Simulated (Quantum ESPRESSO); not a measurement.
# TiTeS under changes of volume

One of the cells (24.461 Å³/atom); the others are scaled copies at fixed shape and fractional positions:

```
Te Ti S
1.0
     3.60350    0.00000    0.00000
    -1.80175    3.12072    0.00000
     0.00000    0.00000    6.52559
Te Ti S
1 1 1
Direct
  0.00000 0.00000 0.74701
  0.33333 0.66667 0.03327
  0.66667 0.33333 0.21972
```

The cell comes from a database or a generator and needn't be the stable form of this composition.

```yaml
Program: Quantum ESPRESSO 7.5
Functional: LDA
Potentials_or_basis: GBRV 1.5 LDA
Cutoff: 612 eV
Density_cutoff: 4898 eV
k_mesh: 9 × 9 × 4
Occupations: fermi-dirac, width 0.05 eV
Spin: no spin polarisation
```

```tsv
volume (Å³/atom)	energy over the lowest point (meV/atom)	pressure (GPa)	largest force (eV/Å)
22.994	0.00	0.0	0.439
23.483	2.70	-1.7	0.212
23.972	10.34	-3.3	0.179
24.461	22.41	-4.6	0.371
24.950	38.43	-5.9	0.551
25.440	?	?	?
25.929	80.76	-7.9	0.874
```

**Question.** What does the run at 25.440 Å³/atom give?

**Answer.** Energy over the lowest point 58.00 meV/atom; pressure -7.0 GPa; largest force 0.718 eV/Å.

Worked out: A Birch-Murnaghan fit of order 3 (a polynomial in V^(-2/3)) to the other rows has its minimum at 22.99 Å³/atom, just outside them, with B0 = V·E''(V) = 85 GPa and B' = 4.3 at fixed shape and positions, which overstates the stiffness. It gives 58.03 meV/atom at 25.440 Å³/atom, against the run's 58.00, and -dE/dV = -6.9 GPa, against -7.0.

Energies are extrapolated to zero smearing.

Cost: 7 timed runs behind this (LDA single point; inputs of 3 atoms) needed 24 to 27 s of wall time each (median 25 s), on 2 MPI ranks of Arm Neoverse V2. Launch command: `OMP_NUM_THREADS=1 mpirun -n 2 pw.x -nk 2 -in pw.in > pw.out`. The hosts were shared with other jobs.
